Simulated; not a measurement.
# HfC: a trial structure relaxed

Where does this trial cell of HfC go when cell and atoms are let free?

Computed with an electronic-structure code (DFT PBE, scalar-relativistic, plane waves, PAW, unless a step's input says otherwise).

## Step 1: Starting point

The structure is tetragonal, space group P4/mmm (No. 123). The conventional cell has a = 3.000 Å, b = 3.000 Å, c = 3.856 Å, α = 90.00°, β = 90.00°, γ = 90.00°. Hf (site symmetry 4/mmm) has 8 C at 2.87 Å and 4 Hf at 3.00 Å as nearest neighbours. C (site symmetry 4/mmm) is surrounded by 8 Hf at 2.87 Å.

Structure file:

```
CELL_PARAMETERS angstrom
2.99974 0.00000 0.00000
0.00000 2.99974 0.00000
0.00000 0.00000 3.85562
ATOMIC_POSITIONS crystal
Hf 0.50000 0.50000 0.50000
C 0.00000 0.00000 0.00000
```

A structure generator made this guess: species swapped into a database cell of YbPb (P4/mmm, No. 123), with Hf on the Yb sites and C on the Pb sites. Lengths come from tabulated atomic sizes and are only a guess.

## Step 2: A first look at the guess

Contents of input.yaml:

```yaml
crystal:
  lattice:
    - [2.99973789, 0.0, 0.0]
    - [0.0, 2.99973789, 0.0]
    - [0.0, 0.0, 3.85561754]
  atoms:
    - { symbol: Hf, position: [0.5, 0.5, 0.5] }
    - { symbol: C, position: [0.0, 0.0, 0.0] }
basis:
  ecutwfc: 420
kpoints:
  mp_grid: { grid: [6, 6, 4] }
hamiltonian:
  xc: pbe
scf:
  occupations: { method: gaussian, width: 0.1 }
  lower_state_search: "off"
output:
  forces: true
  stress: true
  eigenvalues: true
```

Run with:

```bash
$ dft run input.yaml --threads 1 --pin off --max-ram 2560MiB --backend cpu --events-out ev --progress --plain --runs-dir out
```

The program printed, cut to the lines that bear on the results:

```text
[...]
SCF converged after 7 iterations
Free energy (F): -15969.443299 eV
[...]
E sigma→0 (E₀):  -15969.437473 eV
Entropy (-TS):   -0.011651 eV (-5.826 meV/atom)
Fermi energy:    14.360567 eV
[...]
--- Forces (eV/Å), atoms counted from 1 ---
  atom   1  Hf     0.00000000     0.00000000     0.00000000
  atom   2  C     -0.00000000     0.00000000     0.00000000
[...]
--- Stress (GPa, compression-positive) ---
      -18.252901       0.000000       0.000000
        0.000000     -18.252901       0.000000
        0.000000       0.000000     -54.675626
  P = ⅓ Tr σ = -30.3938 GPa (-303.938 kbar)
--- Band table (eV; the first three rows and the last of 30) ---
  k-point 0: bands = ["-48.3374", "-16.9740", "-16.5779", "-16.5779", "1.6803", "1.6996", "1.7013", "1.7013", "1.7166", "1.7586", "1.7586", "3.2064", "11.9997", "12.8397", "13.0766", "15.7523", "15.7523", "17.2112", "18.2707"]
[...]
```

Wall time 1.3 s (1 thread of Arm Neoverse V1, shared host); peak memory 0.29 GiB.

Read-out: pressure -30.4 GPa, largest force 0.00 eV/Å, gap on this mesh none (metal). A cheap, loose relaxation comes first.

(Part 1 of 3 ends here.)
